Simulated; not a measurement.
# Ge: a line through an energy map

Aim: follow the energy of Ge (R-3, No. 148; 8 atoms in the cell) along one coordinate, lattice constant c, with the other held at lattice constant a (and b) = 9.272 Å.

Method: DFT LDA, scalar-relativistic, plane waves, PAW.

2 further runs of the same task are left out: 1 that didn't finish, 1 set aside as unsound or not needed.

### 1 The starting structure

Symmetry: R-3, No. 148, trigonal system. Conventional cell: a = 9.760 Å, b = 9.760 Å, c = 5.808 Å, α = 90.00°, β = 90.00°, γ = 120.00°. Ge (site symmetry 3) is surrounded by 4 Ge at 2.46 to 2.51 Å. Ge (site symmetry 1) has 4 Ge at 2.46 to 2.47 Å as nearest neighbours.

As a file:

```cif
data_structure
_symmetry_space_group_name_H-M 'P 1'
_symmetry_Int_Tables_number 1
_cell_length_a 5.9583
_cell_length_b 5.9583
_cell_length_c 5.9583
_cell_angle_alpha 109.976
_cell_angle_beta 109.976
_cell_angle_gamma 109.976
_cell_volume 159.72
loop_
_atom_site_label
_atom_site_type_symbol
_atom_site_fract_x
_atom_site_fract_y
_atom_site_fract_z
_atom_site_occupancy
Ge1 Ge 0.71604 0.71604 0.71604 1
Ge2 Ge 0.28396 0.28396 0.28396 1
Ge3 Ge 0.02894 0.72536 0.53229 1
Ge4 Ge 0.53229 0.02894 0.72536 1
Ge5 Ge 0.72536 0.53229 0.02894 1
Ge6 Ge 0.97106 0.27464 0.46771 1
Ge7 Ge 0.46771 0.97106 0.27464 1
Ge8 Ge 0.27464 0.46771 0.97106 1
```

It goes back to an entry of the Materials Project, which need not be the stable form.

This cell was relaxed beforehand with the same method: volume 19.97 Å³/atom, gap on the mesh none (metal).

### 2 What is varied

The energy is mapped over the lattice constants a and c of the conventional cell.

- lattice constant a (and b): 5 values from 9.272 to 10.248 Å
- lattice constant c: 5 values from 5.111 to 6.505 Å

Nothing else is relaxed (fractional coordinates fixed). Energies count from the relaxed crystal. Points are written as (first, second).

### 3 The run at (9.272 Å, 5.111 Å)

Contents of input.yaml:

```yaml
crystal:
  lattice:
    - [4.6361, 2.676653583, 1.7037333333]
    - [-4.6361, 2.676653583, 1.7037333333]
    - [0.0, -5.353307166, 1.7037333333]
  atoms:
    - { symbol: Ge, position: [0.71603722, 0.71603722, 0.71603722] }
    - { symbol: Ge, position: [0.28396278, 0.28396278, 0.28396278] }
    - { symbol: Ge, position: [0.0289443367, 0.7253625347, 0.5322921797] }
    - { symbol: Ge, position: [0.5322921797, 0.0289443367, 0.7253625347] }
    - { symbol: Ge, position: [0.7253625347, 0.5322921797, 0.0289443367] }
    - { symbol: Ge, position: [0.9710556633, 0.2746374653, 0.4677078203] }
    - { symbol: Ge, position: [0.4677078203, 0.9710556633, 0.2746374653] }
    - { symbol: Ge, position: [0.2746374653, 0.4677078203, 0.9710556633] }
basis:
  ecutwfc: 420
kpoints:
  mp_grid: { grid: [9, 9, 9] }
hamiltonian:
  xc: lda
  pseudopotentials: { kind: paw, paw: { folder: soft_1 } }
scf:
  occupations: { method: gaussian, width: 0.15 }
output:
  forces: true
  stress: true
  eigenvalues: true
```

Started as:

```bash
$ dft run input.yaml --threads 4 --pin off --max-ram 8192MiB --backend cpu --events-out ev --progress --plain --runs-dir out
```

Standard output, cut to the lines that bear on the results:

```text
Warning: <dir> the record states the generating functional pbe (its physics header spells it `PBE`), which answers neither for hamiltonian.xc's functional nor for the lda family's — results may be inconsistent (PPs are generated against a specific XC)
Warning: RAYON_NUM_THREADS=4 ignored (pool sized by the plan → 4); use --threads N
[...]
Pseudopotentials: kind: paw
Pseudopotential: Ge, paw, valence charge 14, recommended cutoff 420 eV (normal), <dir>
Functional definition: SPW92
[...]
Crystal: 8 atoms, lattice volume = 126.852 Å³
Basis set: ecut = 420 eV, 2501 PW (Γ)
Bands: 68, of which v1, the nominal top of the filled ones, is band 56 counted from 1 (55 counted from 0)
Symmetry: 6 space group operations
Space group: R-3 (ITA 148), of the structure as read, at distance tolerance 5.0e-5 Å
k-points: 125 of 729
[...]
SCF iter   1: F=—  HF=-33722.373232 eV  |F-HF|=—  |Δ(HF+E_count)|=         —  Δρ=4.50e-2  dr2=2.08e0  ethr=3.10e-3  ⟨swp⟩=6.5  Hψ=30790  notcnv=0  defer=21
[...]
SCF iter  10: F=-33721.881212 eV  HF=-33721.881212 eV  |F-HF|=6.16e-9  |Δ(HF+E_count)|=   5.12e-8  Δρ=2.18e-6  dr2=9.63e-9  ethr=8.93e-11  ⟨swp⟩=9.9  Hψ=33774  notcnv=0
[...]
SCF converged after 10 iterations
Free energy (F): -33721.881212 eV
[...]
E sigma→0 (E₀):  -33721.876152 eV
Entropy (-TS):   -0.010120 eV (-1.265 meV/atom)
Fermi energy:    13.458763 eV
[...]
--- Forces (eV/Å), atoms counted from 1 ---
  atom   1  Ge    -0.00000000     0.00000000     2.47311477
  atom   2  Ge     0.00000000    -0.00000000    -2.47311477
  atom   3  Ge    -0.72685169    -0.79962077     0.61772441
  atom   4  Ge     1.05591775    -0.22966165     0.61772441
  atom   5  Ge    -0.32906605     1.02928242     0.61772441
  atom   6  Ge     0.72685169     0.79962077    -0.61772441
  atom   7  Ge    -1.05591775     0.22966165    -0.61772441
  atom   8  Ge     0.32906605    -1.02928242    -0.61772441
[...]
--- Stress (GPa, compression-positive) ---
       24.754470      -0.000000      -0.000000
        0.000000      24.754470       0.000000
       -0.000000       0.000000      46.523748
  P = ⅓ Tr σ = 32.0109 GPa (320.109 kbar)
--- Band table (eV; the first three rows and the last of 125) ---
[...]
```

Run time: 39 s. Hardware: 4 threads of Arm Neoverse N1, shared host; peak memory 1 GiB.

Energy on the map's scale: 374 meV/atom.

### 4 Variant: starting moments, ecutwfc 51.4 Ry, ecutrho_ratio 8, spin_polarized true

Contents of input.yaml:

```yaml
crystal:
  lattice:
    - [4.6361, 2.676653583, 1.7037333333]
    - [-4.6361, 2.676653583, 1.7037333333]
    - [0.0, -5.353307166, 1.7037333333]
  atoms:
    - { symbol: Ge, position: [0.71603722, 0.71603722, 0.71603722], spin: 0.2 }
    - { symbol: Ge, position: [0.28396278, 0.28396278, 0.28396278], spin: 0.2 }
    - { symbol: Ge, position: [0.0289443367, 0.7253625347, 0.5322921797], spin: 0.2 }
    - { symbol: Ge, position: [0.5322921797, 0.0289443367, 0.7253625347], spin: 0.2 }
    - { symbol: Ge, position: [0.7253625347, 0.5322921797, 0.0289443367], spin: 0.2 }
    - { symbol: Ge, position: [0.9710556633, 0.2746374653, 0.4677078203], spin: 0.2 }
    - { symbol: Ge, position: [0.4677078203, 0.9710556633, 0.2746374653], spin: 0.2 }
    - { symbol: Ge, position: [0.2746374653, 0.4677078203, 0.9710556633], spin: 0.2 }
basis:
  ecutwfc: "51.4 Ry"
  ecutrho_ratio: 8
kpoints:
  mp_grid: { grid: [9, 9, 9] }
hamiltonian:
  xc: lda
  pseudopotentials: { kind: paw, paw: { folder: soft_1 } }
scf:
  occupations: { method: gaussian, width: 0.15 }
output:
  forces: true
  eigenvalues: true
  stress: true
magnetization:
  spin_polarized: true
```

Started as:

```bash
$ dft run input.yaml --threads 4 --pin off --max-ram 8192MiB --backend cpu --events-out ev --progress --plain --runs-dir out
```

Standard output, cut to the lines that bear on the results:

```text
Warning: <dir> the record states the generating functional pbe (its physics header spells it `PBE`), which answers neither for hamiltonian.xc's functional nor for the lda family's — results may be inconsistent (PPs are generated against a specific XC)
Warning: RAYON_NUM_THREADS=4 ignored (pool sized by the plan → 4); use --threads N
[...]
[... 3 set-up lines as earlier in the session ...]
[...]
Crystal: 8 atoms, lattice volume = 126.852 Å³
Basis set: ecut = 699.3326265218916 eV, 5323 PW (Γ)
Bands: 69, of which v1, the nominal top of the filled ones, is band 56 counted from 1 (55 counted from 0)
[... 2 set-up lines as earlier in the session ...]
Magnetic group: BNS 148.17 (UNI 1247), of the structure as read, at distance tolerance 5.0e-5 Å
k-points: 125 of 729
[...]
Starting moments: Σ|m| = 1.6 μB on 8 of 8 sites
[...]
WARN: the starting moments were not kept: the SCF closed with an absolute magnetisation of 7.9e-7 μB, where they sum to 1.6 μB in size (8 sites). That is at most 0.1 of that sum. Measured as dr2_m measures the in/out step, that magnetisation stands 2.5e-14 eV from none, at or under the [...]
SCF converged after 12 iterations
Magnetization: -0.0000 μB (56.0000 up, 56.0000 down)
Absolute magnetization: 0.0000 μB (∫|ρ↑−ρ↓|, with the PAW one-centre terms)
Spin contamination: 0.0000 ħ² per cell (⟨S²⟩ above its minimum at these occupations)
[...]
Free energy (F): -33721.892688 eV
[...]
E sigma→0 (E₀):  -33721.887627 eV
Entropy (-TS):   -0.010122 eV (-1.265 meV/atom)
Fermi energy:    13.458077 eV
[...]
--- Forces (eV/Å), atoms counted from 1 ---
  atom   1  Ge    -0.00000000     0.00000000     2.47177339
  atom   2  Ge     0.00000000    -0.00000000    -2.47177339
  atom   3  Ge    -0.72645536    -0.79868163     0.61762296
  atom   4  Ge     1.05490626    -0.22978798     0.61762296
  atom   5  Ge    -0.32845090     1.02846961     0.61762296
  atom   6  Ge     0.72645536     0.79868163    -0.61762296
  atom   7  Ge    -1.05490626     0.22978798    -0.61762296
  atom   8  Ge     0.32845090    -1.02846961    -0.61762296
[...]
--- Stress (GPa, compression-positive) ---
       24.745615      -0.000000      -0.000000
        0.000000      24.745615       0.000000
       -0.000000       0.000000      46.500470
  P = ⅓ Tr σ = 31.9972 GPa (319.972 kbar)
--- Band table (eV; the first three rows and the last of 250) ---
[...]
```

It took 2.7 min on 4 threads of Arm Neoverse N1, shared host; peak memory 2.9 GiB.

| run | ending | energy change | pressure (GPa) | gap (eV) | force (eV/Å) | cycles | time |
| --- | --- | --- | --- | --- | --- | --- | --- |
| step 3 | converged | 0 | 32.0 | 0.00 | 2.47 | 10 | 39 s |
| variant | converged | -1.4 meV/atom | 32.0 | 0.00 | 2.47 | 12 | 2.7 min |

Changing the spin polarisation and cutoff moves the energy by -1.4 meV/atom. Cost: 12 SCF cycles against 10, 2.7 min against 39 s.

### 5 The run at (9.272 Å, 5.460 Å)

Changes to input.yaml since step 3:

```diff
@@ -2,5 +2,5 @@
   lattice:
-    - [4.6361, 2.676653583, 1.7037333333]
-    - [-4.6361, 2.676653583, 1.7037333333]
-    - [0.0, -5.353307166, 1.7037333333]
+    - [4.6361, 2.676653583, 1.8199]
+    - [-4.6361, 2.676653583, 1.8199]
+    - [0.0, -5.353307166, 1.8199]
   atoms:
```

Started as:

```bash
$ dft run input.yaml --threads 4 --pin off --max-ram 8192MiB --backend cpu --events-out ev --progress --plain --runs-dir out
```

Standard output, cut to the lines that bear on the results:

```text
Warning: <dir> the record states the generating functional pbe (its physics header spells it `PBE`), which answers neither for hamiltonian.xc's functional nor for the lda family's — results may be inconsistent (PPs are generated against a specific XC)
Warning: RAYON_NUM_THREADS=4 ignored (pool sized by the plan → 4); use --threads N
[...]
[... 3 set-up lines as earlier in the session ...]
[...]
Crystal: 8 atoms, lattice volume = 135.501 Å³
Basis set: ecut = 420 eV, 2641 PW (Γ)
Bands: 68, of which v1, the nominal top of the filled ones, is band 56 counted from 1 (55 counted from 0)
[... 1 set-up line as earlier in the session ...]
Space group: R-3 (ITA 148), of the structure as read, at distance tolerance 5.1e-5 Å
k-points: 125 of 729
[...]
SCF iter   1: F=—  HF=-33724.076041 eV  |F-HF|=—  |Δ(HF+E_count)|=         —  Δρ=4.13e-2  dr2=1.90e0  ethr=3.10e-3  ⟨swp⟩=6.2  Hψ=29864  notcnv=0  defer=2
[...]
SCF iter   9: F=-33723.647469 eV  HF=-33723.647469 eV  |F-HF|=6.77e-8  |Δ(HF+E_count)|=   8.22e-7  Δρ=7.13e-6  dr2=9.93e-8  ethr=8.93e-11  ⟨swp⟩=8.8  Hψ=41417  notcnv=0
[...]
SCF converged after 9 iterations
Free energy (F): -33723.647469 eV
[...]
E sigma→0 (E₀):  -33723.643790 eV
Entropy (-TS):   -0.007357 eV (-0.920 meV/atom)
Fermi energy:    12.451584 eV
[...]
--- Forces (eV/Å), atoms counted from 1 ---
  atom   1  Ge    -0.00000000     0.00000000     0.73134802
  atom   2  Ge     0.00000000     0.00000000    -0.73134802
  atom   3  Ge    -0.43624021     0.07860857     0.45538202
  atom   4  Ge     0.15004308    -0.41709939     0.45538202
  atom   5  Ge     0.28619713     0.33849081     0.45538202
  atom   6  Ge     0.43624021    -0.07860857    -0.45538202
  atom   7  Ge    -0.15004308     0.41709939    -0.45538202
  atom   8  Ge    -0.28619713    -0.33849081    -0.45538202
[...]
--- Stress (GPa, compression-positive) ---
       18.114350      -0.000000       0.000000
        0.000000      18.114350      -0.000000
        0.000000      -0.000000      20.583424
  P = ⅓ Tr σ = 18.9374 GPa (189.374 kbar)
--- Band table (eV; the first three rows and the last of 125) ---
[...]
```

Wall time 39 s (4 threads of Arm Neoverse N1, shared host); peak memory 1 GiB.

On the map this point reads 154 meV/atom.

### 6 The run at (9.272 Å, 5.808 Å)

Changes to input.yaml since step 5:

```diff
@@ -2,5 +2,5 @@
   lattice:
-    - [4.6361, 2.676653583, 1.8199]
-    - [-4.6361, 2.676653583, 1.8199]
-    - [0.0, -5.353307166, 1.8199]
+    - [4.6361, 2.676653583, 1.9360574352]
+    - [-4.6361, 2.676653583, 1.9360574352]
+    - [0.0, -5.353307166, 1.9360574352]
   atoms:
```

Started as:

```bash
$ dft run input.yaml --threads 4 --pin off --max-ram 8192MiB --backend cpu --events-out ev --progress --plain --runs-dir out
```

Standard output, cut to the lines that bear on the results:

```text
Warning: <dir> the record states the generating functional pbe (its physics header spells it `PBE`), which answers neither for hamiltonian.xc's functional nor for the lda family's — results may be inconsistent (PPs are generated against a specific XC)
Warning: RAYON_NUM_THREADS=4 ignored (pool sized by the plan → 4); use --threads N
[...]
[... 3 set-up lines as earlier in the session ...]
[...]
Crystal: 8 atoms, lattice volume = 144.150 Å³
Basis set: ecut = 420 eV, 2827 PW (Γ)
Bands: 68, of which v1, the nominal top of the filled ones, is band 56 counted from 1 (55 counted from 0)
[... 1 set-up line as earlier in the session ...]
Space group: R-3 (ITA 148), of the structure as read, at distance tolerance 5.2e-5 Å
k-points: 125 of 729
[...]
SCF iter   1: F=—  HF=-33724.671665 eV  |F-HF|=—  |Δ(HF+E_count)|=         —  Δρ=3.79e-2  dr2=1.77e0  ethr=3.10e-3  ⟨swp⟩=6.0  Hψ=29067  notcnv=0  defer=2
[...]
SCF iter  10: F=-33724.267874 eV  HF=-33724.267874 eV  |F-HF|=1.51e-9  |Δ(HF+E_count)|=   6.02e-8  Δρ=2.37e-6  dr2=8.05e-9  ethr=8.09e-11  ⟨swp⟩=4.0  Hψ=24666  notcnv=0
[...]
SCF converged after 10 iterations
Free energy (F): -33724.267874 eV
[...]
E sigma→0 (E₀):  -33724.263728 eV
Entropy (-TS):   -0.008292 eV (-1.036 meV/atom)
Fermi energy:    11.440010 eV
[...]
--- Forces (eV/Å), atoms counted from 1 ---
  atom   1  Ge    -0.00000000    -0.00000000    -0.26750352
  atom   2  Ge     0.00000000     0.00000000     0.26750352
  atom   3  Ge    -0.20202631     0.59671000     0.30746664
  atom   4  Ge    -0.41575286    -0.47331491     0.30746664
  atom   5  Ge     0.61777917    -0.12339508     0.30746664
  atom   6  Ge     0.20202631    -0.59671000    -0.30746664
  atom   7  Ge     0.41575286     0.47331491    -0.30746664
  atom   8  Ge    -0.61777917     0.12339508    -0.30746664
[...]
--- Stress (GPa, compression-positive) ---
       13.942680       0.000000       0.000000
       -0.000000      13.942680      -0.000000
        0.000000      -0.000000       3.749574
  P = ⅓ Tr σ = 10.5450 GPa (105.450 kbar)
--- Band table (eV; the first three rows and the last of 125) ---
[...]
```

Wall time 42 s (4 threads of Arm Neoverse N1, shared host); peak memory 1.1 GiB.

Energy on the map's scale: 76 meV/atom.

### 7 The run at (9.272 Å, 6.157 Å)

Changes to input.yaml since step 6:

```diff
@@ -2,5 +2,5 @@
   lattice:
-    - [4.6361, 2.676653583, 1.9360574352]
-    - [-4.6361, 2.676653583, 1.9360574352]
-    - [0.0, -5.353307166, 1.9360574352]
+    - [4.6361, 2.676653583, 2.0522333333]
+    - [-4.6361, 2.676653583, 2.0522333333]
+    - [0.0, -5.353307166, 2.0522333333]
   atoms:
```

Started as:

```bash
$ dft run input.yaml --threads 4 --pin off --max-ram 8192MiB --backend cpu --events-out ev --progress --plain --runs-dir out
```

Standard output, cut to the lines that bear on the results:

```text
Warning: <dir> the record states the generating functional pbe (its physics header spells it `PBE`), which answers neither for hamiltonian.xc's functional nor for the lda family's — results may be inconsistent (PPs are generated against a specific XC)
Warning: RAYON_NUM_THREADS=4 ignored (pool sized by the plan → 4); use --threads N
[...]
[... 3 set-up lines as earlier in the session ...]
[...]
Crystal: 8 atoms, lattice volume = 152.800 Å³
Basis set: ecut = 420 eV, 3013 PW (Γ)
Bands: 68, of which v1, the nominal top of the filled ones, is band 56 counted from 1 (55 counted from 0)
[... 1 set-up line as earlier in the session ...]
Space group: R-3 (ITA 148), of the structure as read, at distance tolerance 5.3e-5 Å
k-points: 125 of 729
[...]
SCF iter   1: F=—  HF=-33724.576297 eV  |F-HF|=—  |Δ(HF+E_count)|=         —  Δρ=3.48e-2  dr2=1.68e0  ethr=3.10e-3  ⟨swp⟩=6.0  Hψ=28901  notcnv=0  defer=2
[...]
SCF iter  10: F=-33724.177576 eV  HF=-33724.177576 eV  |F-HF|=3.35e-10  |Δ(HF+E_count)|=   5.00e-9  Δρ=2.42e-6  dr2=8.00e-9  ethr=8.93e-11  ⟨swp⟩=10.0  Hψ=34391  notcnv=0
[...]
SCF converged after 10 iterations
Free energy (F): -33724.177576 eV
[...]
E sigma→0 (E₀):  -33724.172192 eV
Entropy (-TS):   -0.010768 eV (-1.346 meV/atom)
Fermi energy:    10.415767 eV
[...]
--- Forces (eV/Å), atoms counted from 1 ---
  atom   1  Ge    -0.00000000     0.00000000    -0.80725918
  atom   2  Ge     0.00000000    -0.00000000     0.80725918
  atom   3  Ge    -0.00747021     0.87246270     0.19873262
  atom   4  Ge    -0.75183976    -0.44270075     0.19873262
  atom   5  Ge     0.75930997    -0.42976196     0.19873262
  atom   6  Ge     0.00747021    -0.87246270    -0.19873262
  atom   7  Ge     0.75183976     0.44270075    -0.19873262
  atom   8  Ge    -0.75930997     0.42976196    -0.19873262
[...]
--- Stress (GPa, compression-positive) ---
       10.927746       0.000000       0.000000
       -0.000000      10.927746       0.000000
        0.000000       0.000000      -6.149981
  P = ⅓ Tr σ = 5.2352 GPa (52.352 kbar)
--- Band table (eV; the first three rows and the last of 125) ---
[...]
```

Wall time 45 s (4 threads of Arm Neoverse N1, shared host); peak memory 1.1 GiB.

On the map this point reads 87 meV/atom.

### 8 Point (9.272 Å, 6.505 Å)

Changes to input.yaml since step 7:

```diff
@@ -2,5 +2,5 @@
   lattice:
-    - [4.6361, 2.676653583, 2.0522333333]
-    - [-4.6361, 2.676653583, 2.0522333333]
-    - [0.0, -5.353307166, 2.0522333333]
+    - [4.6361, 2.676653583, 2.1684]
+    - [-4.6361, 2.676653583, 2.1684]
+    - [0.0, -5.353307166, 2.1684]
   atoms:
```

Started as:

```bash
$ dft run input.yaml --threads 4 --pin off --max-ram 8192MiB --backend cpu --events-out ev --progress --plain --runs-dir out
```

Standard output, cut to the lines that bear on the results:

```text
Warning: <dir> the record states the generating functional pbe (its physics header spells it `PBE`), which answers neither for hamiltonian.xc's functional nor for the lda family's — results may be inconsistent (PPs are generated against a specific XC)
Warning: RAYON_NUM_THREADS=4 ignored (pool sized by the plan → 4); use --threads N
[...]
[... 3 set-up lines as earlier in the session ...]
[...]
Crystal: 8 atoms, lattice volume = 161.449 Å³
Basis set: ecut = 420 eV, 3139 PW (Γ)
Bands: 68, of which v1, the nominal top of the filled ones, is band 56 counted from 1 (55 counted from 0)
[... 1 set-up line as earlier in the session ...]
Space group: R-3 (ITA 148), of the structure as read, at distance tolerance 5.4e-5 Å
k-points: 125 of 729
[...]
SCF iter   1: F=—  HF=-33724.091775 eV  |F-HF|=—  |Δ(HF+E_count)|=         —  Δρ=3.21e-2  dr2=1.61e0  ethr=3.10e-3  ⟨swp⟩=5.9  Hψ=30995  notcnv=0  defer=4
[...]
SCF iter  10: F=-33723.688718 eV  HF=-33723.688718 eV  |F-HF|=1.64e-9  |Δ(HF+E_count)|=   6.02e-9  Δρ=2.56e-6  dr2=1.01e-8  ethr=8.93e-11  ⟨swp⟩=10.0  Hψ=35495  notcnv=0
[...]
SCF converged after 10 iterations
Free energy (F): -33723.688718 eV
[...]
E sigma→0 (E₀):  -33723.678714 eV
Entropy (-TS):   -0.020008 eV (-2.501 meV/atom)
Fermi energy:    9.480878 eV
[...]
--- Forces (eV/Å), atoms counted from 1 ---
  atom   1  Ge    -0.00000000     0.00000000    -1.05289966
  atom   2  Ge     0.00000000    -0.00000000     1.05289966
  atom   3  Ge     0.14728942     1.01565268     0.13761416
  atom   4  Ge    -0.95322574    -0.38026996     0.13761416
  atom   5  Ge     0.80593632    -0.63538272     0.13761416
  atom   6  Ge    -0.14728942    -1.01565268    -0.13761416
  atom   7  Ge     0.95322574     0.38026996    -0.13761416
  atom   8  Ge    -0.80593632     0.63538272    -0.13761416
[...]
--- Stress (GPa, compression-positive) ---
        8.550773       0.000000       0.000000
       -0.000000       8.550773       0.000000
        0.000000       0.000000     -11.300787
  P = ⅓ Tr σ = 1.9336 GPa (19.336 kbar)
--- Band table (eV; the first three rows and the last of 125) ---
[...]
```

Wall time 47 s (4 threads of Arm Neoverse N1, shared host); peak memory 1.2 GiB.

That is 148 meV/atom from the zero.

### 9 Results

| lattice constant c (Å) | step | energy (meV/atom) | slope (meV/atom per Å) | pressure (GPa) | largest force on an atom (eV/Å) |
| --- | --- | --- | --- | --- | --- |
| 5.111 | 3 | 374 | −901 | 32.0 | 2.47 |
| 5.460 | 5 | 154 | −399 | 18.9 | 0.73 |
| 5.808 | 6 | 76 | −73 | 10.5 | 0.70 |
| 6.157 | 7 | 87 | 119 | 5.2 | 0.90 |
| 6.505 | 8 | 148 | 219 | 1.9 | 1.05 |

Energies count from the relaxed crystal. Slopes come from the forces (and the stress, where the cell changes), not from differences of energies.

| run | outcome |
| --- | --- |
| step 4, run with starting moments, ecutwfc 51.4 Ry, ecutrho_ratio 8, spin_polarized true (against step 3) | -1.4 meV/atom |

What this shows: The lowest point of the line is at 5.808 Å, 76 meV/atom from the zero. Energies and slopes round the minimum, fitted together, put the minimum at 5.9180 Å, with a curvature of about 600 meV/atom per Å². The highest point computed, at 5.111 Å, lies 298 meV/atom above the lowest. This is one cut through a surface in two coordinates; the map's lowest point lies off it.
